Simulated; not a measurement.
# W2O5: a trial structure relaxed, part 3 of 3

Aim: relax W2O5 from this start, structure listed in a database for this formula (Pmmn, No. 59), and see where it ends.

DFT r2SCAN, scalar-relativistic, plane waves, PAW.

### 4 Relaxing cell and atoms

File input.yaml:

```yaml
crystal:
  lattice:
    - [1.9465090921, -6.2809473215, 0.0]
    - [1.9465090921, 6.2809473215, 0.0]
    - [0.0, 0.0, 3.7781126465]
  atoms:
    - { symbol: W, position: [0.1481197683, 0.8518802317, 0.5], spin: 0.28 }
    - { symbol: W, position: [0.8518802317, 0.1481197683, 0.5], spin: 0.28 }
    - { symbol: O, position: [0.6819323688, 0.3180676312, 0.5] }
    - { symbol: O, position: [0.3180676312, 0.6819323688, 0.5] }
    - { symbol: O, position: [0.8494633524, 0.1505366476, 0.0] }
    - { symbol: O, position: [0.1505366476, 0.8494633524, 0.0] }
    - { symbol: O, position: [0.0, 0.0, 0.5] }
basis:
  ecutwfc: 500
kpoints:
  mp_grid: { grid: [10, 10, 10] }
hamiltonian:
  xc: r2scan
scf:
  occupations: { method: gaussian, width: 0.1 }
output:
  forces: true
  stress: true
  eigenvalues: true
  populations: true
magnetization:
  spin_polarized: true
relax:
  adjacent_minimum: "off"
  f_tol: 0.01
  max_steps: 80
  cell: { stress_tol: 0.05 }
```

On the command line:

```console
$ dft run input.yaml --threads 1 --pin off --max-ram 3072MiB --backend cpu --events-out ev --progress --plain --runs-dir out
```

Standard output:

```text
Warning: RAYON_NUM_THREADS=1 ignored (pool sized by the plan → 1); use --threads N
Engine: dft, aarch64-unknown-linux-gnu
Pseudopotentials: kind: paw
Pseudopotential: W, paw, valence charge 14, recommended cutoff 500 eV (meta_gga), W.paw
Pseudopotential: O, paw, valence charge 6, recommended cutoff 500 eV (meta_gga), O.paw
Functional definition: r2SCAN
  parameter k0 = 0.174
  parameter k1 = 0.065
  parameter a1 = 4.9479
  exchange = r2scan_x(k0 = k0, k1 = k1, a1 = a1)
  correlation = r2scan_c
Crystal: 7 atoms, lattice volume = 92.382 Å³
Basis set: ecut = 500 eV, 2313 PW (Γ), exchange–correlation on 192×192×120 points (64 copies of the dense FFT grid, shifted against one another)
Bands: 37, of which v1, the nominal top of the filled ones, is band 29 counted from 1 (28 counted from 0)
Symmetry: 8 space group operations
Space group: Cmmm (ITA 65), of the structure as read, at distance tolerance 4.5e-5 Å
Magnetic group: BNS 65.481 (UNI 579), of the structure as read, at distance tolerance 4.5e-5 Å
k-points: 186 of 1000
Non-local potential: W, projectors of the file, l = 0: 3, l = 1: 2, l = 2: 2, l = 3: 1
Non-local potential: O, projectors of the file, l = 0: 2, l = 1: 2, l = 2: 1
PAW form: soft (Blöchl's): semilocal exchange-correlation on the pseudo side does not see the compensation charge
PAW frozen core: W, regenerated for the run's functional (the file was generated under x = pbe(κ = 0.804, μ = 0.2195149727645171), c = pbe(β = 0.06672455060314922))
PAW frozen core: O, regenerated for the run's functional (the file was generated under x = pbe(κ = 0.804, μ = 0.2195149727645171), c = pbe(β = 0.06672455060314922))
PAW one-centre angular grid: W, 590 points (default); XC on 160 Gauss nodes
PAW one-centre angular grid: O, 302 points (default); XC on 160 Gauss nodes
Initial density: superposition of atomic densities (chi_scale 0.1, normalization cell, long waves kept (reshape's long-wave potential 0.01 eV rms))
Starting moments: Σ|m| = 0.56 μB on 2 of 7 sites
Initial wavefunctions: pseudopotential atomic-orbital guess
Functional: x = r2scan, c = r2scan; τ floored in thin density (d = 2e-4 eV/Å³)
SCF iter   1: F=—  HF=-23642.171589 eV  |F-HF|=—  |Δ(HF+E_count)|=         —  Δρ=6.01e-2 (↑5.89e-2 ↓6.01e-2)  dr2=1.38e1  dr2_τ=3.87e-1  dr2_m=1.11e-2  M=0.475 μB ∫|m|=0.516 μB  β_m=1.00  ethr=3.10e-3  ⟨swp⟩=6.0  Hψ=55777  notcnv=0
Mixer restart at iter 1: flushing history
preconditioner: auto → Kerker (q_TF=auto, 2.525 Å⁻¹)  [metal: Δε(μ)=0.006 eV  Ē_g=13.404 eV  σ=0.100 eV  W_gap=0.03  n_scr=26 (ndim 8)  ℏωp=25.0 eV  f_vac=0.096  D(μ)=4.03/eV (n_scr^D=38)]
spin=Collinear: Kerker preconditioning applied to the charge; magnetization (m = ρ↑ − ρ↓) channel mixes plain (no charge-response kernel on spin).
SCF iter   2: F=—  HF=-23640.284074 eV  |F-HF|=—  |Δ(HF+E_count)|=    1.89e0  Δρ=3.38e-2 (↑3.30e-2 ↓3.38e-2)  dr2=4.35e0  dr2_τ=5.47e-2  dr2_m=1.28e-2  M=0.646 μB ∫|m|=0.686 μB  β_m=0.30  ethr=3.10e-3  ⟨swp⟩=2.9  Hψ=27368  notcnv=0  defer=762  κ⁻¹=1.0e0(r=1)
SCF iter   3: F=—  HF=-23639.601646 eV  |F-HF|=—  |Δ(HF+E_count)|=   6.82e-1  Δρ=1.70e-2 (↑1.64e-2 ↓1.70e-2)  dr2=5.23e-1  dr2_τ=1.24e-2  dr2_m=1.58e-2  M=0.850 μB ∫|m|=0.899 μB  β_m=0.48  ethr=3.10e-3  ⟨swp⟩=2.7  Hψ=25037  notcnv=0  defer=790  κ⁻¹=6.6e-2(r=2)
SCF iter   4: F=—  HF=-23639.638494 eV  |F-HF|=—  |Δ(HF+E_count)|=   3.68e-2  Δρ=1.15e-2 (↑1.15e-2 ↓1.15e-2)  dr2=2.30e-1  dr2_τ=6.11e-3  dr2_m=7.22e-3  M=0.934 μB ∫|m|=1.005 μB  β_m=1.00  ethr=9.01e-4  ⟨swp⟩=2.0  Hψ=18742  notcnv=0  defer=804  κ⁻¹=5.6e-3(r=3)
SCF iter   5: F=—  HF=-23639.754438 eV  |F-HF|=—  |Δ(HF+E_count)|=         —  Δρ=2.98e-3 (↑2.98e-3 ↓2.51e-3)  dr2=5.84e-2  dr2_τ=4.13e-4  dr2_m=1.97e-3  M=1.080 μB ∫|m|=1.267 μB  β_m=1.00  ethr=3.96e-4  ⟨swp⟩=2.9  Hψ=25562  notcnv=0  defer=804
Mixer restart at iter 5: flushing history
SCF iter   6: F=—  HF=-23639.754378 eV  |F-HF|=—  |Δ(HF+E_count)|=   6.04e-5  Δρ=2.12e-3 (↑2.12e-3 ↓1.93e-3)  dr2=4.65e-2  dr2_τ=1.55e-4  dr2_m=3.50e-4  M=1.098 μB ∫|m|=1.316 μB  β_m=1.00  ethr=1.01e-4  ⟨swp⟩=1.0  Hψ=13804  notcnv=0  defer=804  κ⁻¹=1.0e0(r=1)
SCF iter   7: F=—  HF=-23639.747203 eV  |F-HF|=—  |Δ(HF+E_count)|=   7.17e-3  Δρ=1.65e-3 (↑1.43e-3 ↓1.65e-3)  dr2=1.65e-2  dr2_τ=1.56e-4  dr2_m=1.18e-3  M=1.120 μB ∫|m|=1.393 μB  β_m=1.00  ethr=8.02e-5  ⟨swp⟩=2.6  Hψ=22072  notcnv=0  defer=804  κ⁻¹=1.2e-2(r=2)
SCF iter   8: F=—  HF=-23639.752522 eV  |F-HF|=—  |Δ(HF+E_count)|=         —  Δρ=1.04e-3 (↑7.77e-4 ↓1.04e-3)  dr2=4.28e-3  dr2_τ=5.15e-5  dr2_m=1.11e-4  M=1.072 μB ∫|m|=1.285 μB  β_m=1.00  ethr=2.84e-5  ⟨swp⟩=2.2  Hψ=22406  notcnv=0  defer=806
Mixer restart at iter 8: flushing history
SCF iter   9: F=—  HF=-23639.750184 eV  |F-HF|=—  |Δ(HF+E_count)|=   2.34e-3  Δρ=6.63e-4 (↑6.22e-4 ↓6.63e-4)  dr2=3.30e-3  dr2_τ=2.41e-5  dr2_m=7.70e-6  M=1.075 μB ∫|m|=1.286 μB  β_m=1.00  ethr=7.38e-6  ⟨swp⟩=1.0  Hψ=15015  notcnv=0  defer=803  κ⁻¹=1.0e0(r=1)
SCF iter  10: F=—  HF=-23639.749706 eV  |F-HF|=—  |Δ(HF+E_count)|=   4.78e-4  Δρ=5.55e-4 (↑4.05e-4 ↓5.55e-4)  dr2=2.20e-3  dr2_τ=1.05e-5  dr2_m=3.94e-5  M=1.086 μB ∫|m|=1.304 μB  β_m=1.00  ethr=5.70e-6  ⟨swp⟩=1.0  Hψ=13764  notcnv=0  defer=803  κ⁻¹=6.5e-2(r=2)
SCF iter  11: F=—  HF=-23639.751285 eV  |F-HF|=—  |Δ(HF+E_count)|=   1.58e-3  Δρ=2.70e-4 (↑2.70e-4 ↓2.36e-4)  dr2=7.70e-4  dr2_τ=3.15e-6  dr2_m=1.56e-6  M=1.107 μB ∫|m|=1.350 μB  β_m=1.00  ethr=3.79e-6  ⟨swp⟩=2.0  Hψ=22061  notcnv=0  defer=803  κ⁻¹=2.6e-2(r=3)
SCF iter  12: F=—  HF=-23639.750594 eV  |F-HF|=—  |Δ(HF+E_count)|=   6.91e-4  Δρ=3.59e-4 (↑3.45e-4 ↓3.59e-4)  dr2=2.71e-4  dr2_τ=1.06e-5  dr2_m=3.88e-5  M=1.114 μB ∫|m|=1.365 μB  β_m=1.00  ethr=1.33e-6  ⟨swp⟩=2.3  Hψ=23543  notcnv=0  defer=798  κ⁻¹=9.5e-3(r=4)
SCF iter  13: F=—  HF=-23639.750760 eV  |F-HF|=—  |Δ(HF+E_count)|=   1.65e-4  Δρ=1.75e-4 (↑1.64e-4 ↓1.75e-4)  dr2=1.24e-4  dr2_τ=2.34e-6  dr2_m=6.37e-7  M=1.097 μB ∫|m|=1.327 μB  β_m=1.00  ethr=4.68e-7  ⟨swp⟩=2.0  Hψ=24135  notcnv=0  defer=799  κ⁻¹=4.1e-3(r=5)
SCF iter  14: F=—  HF=-23639.750893 eV  |F-HF|=—  |Δ(HF+E_count)|=   1.33e-4  Δρ=1.62e-4 (↑1.62e-4 ↓1.19e-4)  dr2=8.23e-5  dr2_τ=1.16e-6  dr2_m=2.24e-6  M=1.095 μB ∫|m|=1.323 μB  β_m=1.00  ethr=2.13e-7  ⟨swp⟩=1.7  Hψ=16367  notcnv=0  defer=799  κ⁻¹=2.6e-3(r=6)
SCF iter  15: F=—  HF=-23639.750995 eV  |F-HF|=—  |Δ(HF+E_count)|=   1.02e-4  Δρ=6.44e-5 (↑4.85e-5 ↓6.44e-5)  dr2=1.54e-5  dr2_τ=1.21e-7  dr2_m=2.90e-7  M=1.098 μB ∫|m|=1.331 μB  β_m=1.00  ethr=1.42e-7  ⟨swp⟩=2.0  Hψ=23020  notcnv=0  defer=798  κ⁻¹=5.5e-4(r=7)
SCF iter  16: F=—  HF=-23639.750976 eV  |F-HF|=—  |Δ(HF+E_count)|=   1.94e-5  Δρ=4.25e-5 (↑3.77e-5 ↓4.25e-5)  dr2=4.24e-6  dr2_τ=1.08e-7  dr2_m=4.01e-7  M=1.098 μB ∫|m|=1.331 μB  β_m=1.00  ethr=2.66e-8  ⟨swp⟩=2.4  Hψ=23299  notcnv=0  defer=798  κ⁻¹=4.5e-4(r=8)
SCF iter  17: F=—  HF=-23639.750973 eV  |F-HF|=—  |Δ(HF+E_count)|=   2.62e-6  Δρ=2.09e-5 (↑2.09e-5 ↓1.82e-5)  dr2=7.85e-7  dr2_τ=2.26e-8  dr2_m=1.49e-7  M=1.096 μB ∫|m|=1.326 μB  β_m=1.00  ethr=7.31e-9  ⟨swp⟩=2.0  Hψ=24439  notcnv=0  defer=798  κ⁻¹=1.5e-4(r=8)
SCF iter  18: F=—  HF=-23639.750975 eV  |F-HF|=—  |Δ(HF+E_count)|=   2.20e-6  Δρ=9.94e-6 (↑9.40e-6 ↓9.94e-6)  dr2=2.07e-7  dr2_τ=6.71e-9  dr2_m=2.77e-8  M=1.095 μB ∫|m|=1.325 μB  β_m=1.00  ethr=1.35e-9  ⟨swp⟩=2.1  Hψ=24632  notcnv=0  defer=798  κ⁻¹=6.8e-5(r=8)
SCF iter  19: F=—  HF=-23639.750973 eV  |F-HF|=—  |Δ(HF+E_count)|=   2.57e-6  Δρ=6.80e-6 (↑6.15e-6 ↓6.80e-6)  dr2=8.55e-8  dr2_τ=2.26e-9  dr2_m=7.04e-9  M=1.096 μB ∫|m|=1.326 μB  β_m=1.00  ethr=3.57e-10  ⟨swp⟩=2.0  Hψ=24607  notcnv=0  defer=798  κ⁻¹=2.9e-5(r=8)
SCF iter  20: F=—  HF=-23639.750972 eV  |F-HF|=—  |Δ(HF+E_count)|=   9.76e-8  Δρ=3.76e-6 (↑3.59e-6 ↓3.76e-6)  dr2=3.08e-8  dr2_τ=8.44e-10  dr2_m=1.50e-9  M=1.096 μB ∫|m|=1.327 μB  β_m=1.00  ethr=1.47e-10  ⟨swp⟩=10.0  Hψ=61523  notcnv=0  κ⁻¹=2.3e-5(r=8)
SCF iter  21: F=—  HF=-23639.750972 eV  |F-HF|=—  |Δ(HF+E_count)|=   1.26e-8  Δρ=2.47e-6 (↑1.77e-6 ↓2.47e-6)  dr2=5.48e-9  dr2_τ=4.07e-10  dr2_m=2.80e-9  M=1.096 μB ∫|m|=1.327 μB  β_m=1.00  ethr=5.30e-11  ⟨swp⟩=3.6  Hψ=37668  notcnv=0  κ⁻¹=4.5e-5(r=8)
SCF iter  22: F=-23639.750972 eV  HF=-23639.750972 eV  |F-HF|=7.49e-10  |Δ(HF+E_count)|=   1.27e-8  Δρ=1.46e-6 (↑8.15e-7 ↓1.46e-6)  dr2=4.02e-9  dr2_τ=1.43e-10  dr2_m=3.41e-10  M=1.096 μB ∫|m|=1.327 μB  ethr=9.45e-12  ⟨swp⟩=3.1  Hψ=36080  notcnv=0
SCF 1 converged in 22 iterations: F = -23639.750972 eV  dr2 = 4.02e-9
relax step   1: F+E_penalty+E_count = -23639.75097245 eV  Δ(F+E_penalty+E_count) = +0.000e0 eV  max|allowed force component| = 8.928e-2 eV/Å  Δτ_max = 0.0000 Å  P = +0.116 GPa  Ω = 92.382 Å³  (22 SCF iters, dr2 threshold 1.00e-7 eV, accepted)
[... 15 lines left out ...]
relax step   2: F+E_penalty+E_count = -23639.75394042 eV  Δ(F+E_penalty+E_count) = -2.968e-3 eV  max|allowed force component| = 3.988e-2 eV/Å  Δτ_max = 0.0045 Å  P = -0.089 GPa  Ω = 92.411 Å³  energy of the carried Pulay correction = -1.778e-5 eV  (7 SCF iters, dr2 threshold 7.00e-7 eV, accepted)
[... 12 lines left out ...]
relax step   3: F+E_penalty+E_count = -23639.75503924 eV  Δ(F+E_penalty+E_count) = -1.099e-3 eV  max|allowed force component| = 5.780e-3 eV/Å  Δτ_max = 0.0066 Å  P = -0.022 GPa  Ω = 92.379 Å³  energy of the carried Pulay correction = +1.606e-6 eV  (8 SCF iters, dr2 threshold 7.00e-7 eV, accepted)
[... 11 lines left out ...]
relax step   4: F+E_penalty+E_count = -23639.75507606 eV  Δ(F+E_penalty+E_count) = -3.682e-5 eV  max|allowed force component| = 7.899e-3 eV/Å  Δτ_max = 0.0019 Å  P = -0.014 GPa  Ω = 92.386 Å³  energy of the carried Pulay correction = -2.588e-6 eV  (7 SCF iters, dr2 threshold 6.01e-8 eV, accepted)
[... 15 lines left out ...]
relax step   5: F+E_penalty+E_count = -23639.75507609 eV  Δ(F+E_penalty+E_count) = -3.413e-8 eV  max|allowed force component| = 7.781e-3 eV/Å  Δτ_max = 0.0000 Å  P = -0.014 GPa  Ω = 92.386 Å³  stress off target by 1.98e-2 GPa  SCF on the basis re-selected at this cell (its energy is not comparable with the rows above)  (10 SCF iters)
basis re-selected at this cell: Δ(F+E_penalty+E_count) = -3.413e-8 eV, ΔP = -0.000 GPa vs the last step (what re-selecting the basis moved, of the pressure what is left beyond the Pulay correction that the steps carried, after the strain that the cell walked since its last selection, with what the two solves' SCF thresholds leave and, on support functions, any second-order correction that the steps lacked; it is no measure of the basis error at this ecutwfc). The dense FFT grid was sized anew with the basis: this SCF ran on 50×50×30 points, the steps before it on 48×48×30, so part of this shift can come from that change (see relax.cell in the input reference). This SCF's stress stands 1.98e-2 GPa from its target on what of the cell is left free (relax.cell.stress_tol is 5.00e-2 GPa) and its largest allowed force component is 7.78e-3 eV/Å (relax.f_tol is 1.00e-2 eV/Å): within both
an SCF from antiferromagnetic starting moments (-2.00, 2.00, 0.00, 0.00, 0.00, 0.00, 0.00 Bohr magnetons, atom by atom) was not made, so that it is not known whether that order lies lower: the deck asks for what bars it, or types moments that do (magnetization.spin_polarized, in the input reference, names some of the keys), or the run goes by scf.lower_state_search: light, the default, which as a rule tries one only behind a close that has lost an order of both signs, or on which an open d or half-filled 4f shell of a PAW file has lost a moment that was set nearer to Hund's than to what is left; or, under a Hubbard U, one that names an f shell that the input leaves bare beside given moments, or a larger moment for a shell of low spin that is given one. standard, with a start from the atoms, tries one behind each close (in a relaxation, ahead of its steps or at their end). To set out from that order, type those moments (crystal.atoms[].spin; where shells were raised to Hund's moment, beside crystal.symmetry.detect: false) under scf.lower_state_search: light. The bands of the close that named these starting moments, or of the one ahead of a search that led to it (under cold or Methfessel-Paxton smearing those of the Gaussian ahead of it) read a cost of +157.62 meV for the turn to them, carried on from a small turn (+157.62 by the pairs of d shells alone)
SCF converged after 10 iterations
Stability not checked: this state was not tested for a lower state beside it, because the mixer in use, unlike msr1, does not test its closes by its own steps (another_mixer; see scf.mixing.algorithm and scf.lower_state_search)
Magnetization: 1.0618 μB (29.5309 up, 28.4691 down)
Absolute magnetization: 1.2817 μB (∫|ρ↑−ρ↓|, with the PAW one-centre terms)
Spin contamination: 0.0095 ħ² per cell (⟨S²⟩ above its minimum at these occupations)
Per-site moments (μB) at R_I (Å): [(0.23795000737506408, 0.7673036818310709), (0.23795000737506403, 0.7673036818310709), (0.03342340806565434, 0.8187413792319604), (0.03342340806565439, 0.8187413792319604), (-0.01931552838527504, 0.7808731643594015), (-0.019315528385274998, 0.7808731643594015), (-0.05403299186585181, 0.7673036818310709)]
Free energy (F): -23639.755076 eV
Harris-Foulkes:  -23639.755076 eV  (|F-HF|=1.09e-11)
Internal energy: -23639.751461 eV  (E = F + TS)
E sigma→0 (E₀):  -23639.753269 eV
Entropy (-TS):   -0.003615 eV (-0.516 meV/atom)
Fermi energy:    10.094600 eV
--- Per-component energies (eV) ---
  E_band       = -631.303247
  E_kinetic    = 1778.377651
  E_local      = -4836.096265  (includes V_loc(G=0)·N_el)
  E_nonlocal   = 236.411980
  E_hartree    = 1810.343436
  E_xc         = -860.488037
  E_vxc        = -1041.200025  (∫ρ·V_xc dr)
  E_paw        = -17985.611550  (= ΣΔE_a)
  E_vpaw       = -449.919579  (= ΣTr[D̂ρ^β])
  E_aug_tail   = 0.005184  (compensation charges beyond the density's cutoff)
  E_vtau       = 60.430942  (kinetic-family band-sum trace: ∫τ·v_τ [+ j·A + Jᵃ·Aᵃ] dr)
  E_ewald      = -3781.358259
  E_core_change = -1.335602  (= ΣΔE_core)
  E_smearing   = -0.003615  (= −TS)
  E_closure    = -0.000000  (closes the sum)
  Σ components = -23639.755076   (vs F -23639.755076, Δ=0.00e0)
--- Forces (eV/Å), atoms counted from 1 ---
  atom   1  W     -0.00000000    -0.00778113     0.00000000
  atom   2  W      0.00000000     0.00778113    -0.00000000
  atom   3  O     -0.00000000     0.00070557     0.00000000
  atom   4  O      0.00000000    -0.00070557    -0.00000000
  atom   5  O     -0.00000000    -0.00337298     0.00000000
  atom   6  O      0.00000000     0.00337298    -0.00000000
  atom   7  O      0.00000000    -0.00000000     0.00000000
  max |Σ_I F_I| component: 1.56e-17 eV/Å
--- Stress (GPa, compression-positive) ---
       -0.016355       0.000000      -0.000000
        0.000000      -0.019815       0.000000
       -0.000000       0.000000      -0.005082
  P = ⅓ Tr σ = -0.0138 GPa (-0.138 kbar)
--- Band table (eV; the first three rows and the last of 372) ---
  k-point 0 ↑: bands = ["-68.2966", "-68.2885", "-32.1880", "-32.0259", "-31.9802", "-31.9656", "-31.8283", "-31.8095", "-12.4546", "-11.5790", "-11.2666", "-11.2093", "-11.0589", "1.4109", "1.8788", "2.0618", "3.6663", "3.6990", "4.2307", "4.7648", "4.7661", "5.2183", "5.4535", "5.8140", "6.0021", "6.1564", "6.3463", "6.4202", "8.6434", "9.0643", "9.3098", "10.2565", "11.1659", "12.0171", "12.8807", "13.8389", "14.3594"]
[... 3 lines left out ...]
--- Relaxed structure (4 steps of the walk, 4 accepted, 1 SCFs on fresh bases) ---
  F+E_penalty+E_count = -23639.75507609 eV   max|allowed force component| = 7.781e-3 eV/Å   (the final SCF, on the basis selected at the relaxed cell)
  cell:  # Å, volume = 92.3861 Å³
    - [1.9335826899418138, -6.310858420395762, 7.650027746732001e-34]
    - [1.9335826899418138, 6.310858420395762, 1.2667343271227788e-33]
    - [2.21320983292442e-33, 1.50900670426665e-34, 3.785517140433133]
  atoms:
    - { symbol: W, position: [0.14737536590589856, 0.8526246340941015, 0.5] }
    - { symbol: W, position: [0.8526246340941015, 0.14737536590589856, 0.5] }
    - { symbol: O, position: [0.6828781023823389, 0.3171218976176611, 0.5] }
    - { symbol: O, position: [0.3171218976176611, 0.6828781023823389, 0.5] }
    - { symbol: O, position: [0.8501043761423146, 0.1498956238576854, 6.016061693807873e-35] }
    - { symbol: O, position: [0.1498956238576854, 0.8501043761423146, -6.904656656443133e-35] }
    - { symbol: O, position: [1.2175707063265707e-20, -1.2175707063265987e-20, 0.5] }
--- Löwdin populations: 7 sites ---
  site symbol       q [e]    m [muB]
     0      W     12.2708     0.5438
     1      W     12.2708     0.5438
     2      O      6.7052     0.0365
     3      O      6.7052     0.0365
     4      O      6.6254    -0.0241
     5      O      6.6254    -0.0241
     6      O      6.5368    -0.0731
  spilling = 0.004492 (of n_electrons = 58.000000)
```

Run time: 15 min. Hardware: 1 thread of Arm Neoverse V2, shared host; peak memory 1.4 GiB.

Relaxation path:

| step | energy from step 1 (eV/cell) | largest force component (eV/Å) | pressure (GPa) | volume (Å³) |
| --- | --- | --- | --- | --- |
| 1 | 0.0000 | 0.0893 | 0.12 | 92.38 |
| 2 | -0.0030 | 0.0399 | -0.09 | 92.41 |
| 3 | -0.0041 | 0.0058 | -0.02 | 92.38 |
| 4 | -0.0041 | 0.0079 | -0.01 | 92.39 |
| 5 | -0.0041 | 0.0078 | -0.01 | 92.39 |

Step 1 is the start. Step 5 repeats the geometry before it on a plane-wave basis chosen anew for that cell, so its energy need not be comparable with the rows above.

Lengths and angles in the start's conventional setting:

|  | before | after | change |
| --- | --- | --- | --- |
| a (Å) | 3.893 | 3.867 | -0.7 % |
| b (Å) | 12.562 | 12.622 | +0.5 % |
| c (Å) | 3.778 | 3.786 | +0.2 % |
| volume (Å³/atom) | 13.20 | 13.20 | 0.0 % |
| shortest distance (Å) | 1.861 | 1.860 | 0.0 % |
| space group (0.01 Å) | Cmmm | Cmmm | same |

The run keeps the 8 symmetry operations of the start, so it could not have lowered the symmetry.

By site:

```
atom  moment in the atom's sphere (μB)  Löwdin electrons
  W1                              0.24             12.27
  W2                              0.24             12.27
  O3                              0.03              6.71
  O4                              0.03              6.71
  O5                             -0.02              6.63
  O6                             -0.02              6.63
  O7                             -0.05              6.54
```

The Löwdin counts miss 0.26 of the 58 electrons, which the atomic orbitals do not span, so they are no charges.

### 5 Results

What follows sums up all 3 parts. Changes of volume or cell count from the first structure of part 1.

Formation energies count from the elements, computed with the same settings in runs not shown here.

| quantity | value |
| --- | --- |
| cell (conventional) | a = 3.867 Å, b = 12.622 Å, c = 3.786 Å, α = 90.00°, β = 90.00°, γ = 90.00° |
| space group | Cmmm (No. 65) |
| volume | 13.20 Å³/atom |
| gap on the mesh | none (metal) |
| formation energy from the elements | -2.176 eV/atom |
| largest moment | 0.24 μB |

The structure ended in another space group than at the start: Pmmn to Cmmm. With -2.18 eV/atom it lies under the elements, which doesn't yet make it stable against other compounds of them. The magnetic state reached may not be the lowest one. The runs treat W without spin-orbit coupling. The small moment in this metal comes from r2SCAN alone, which enlarges such moments; no other functional was run here.
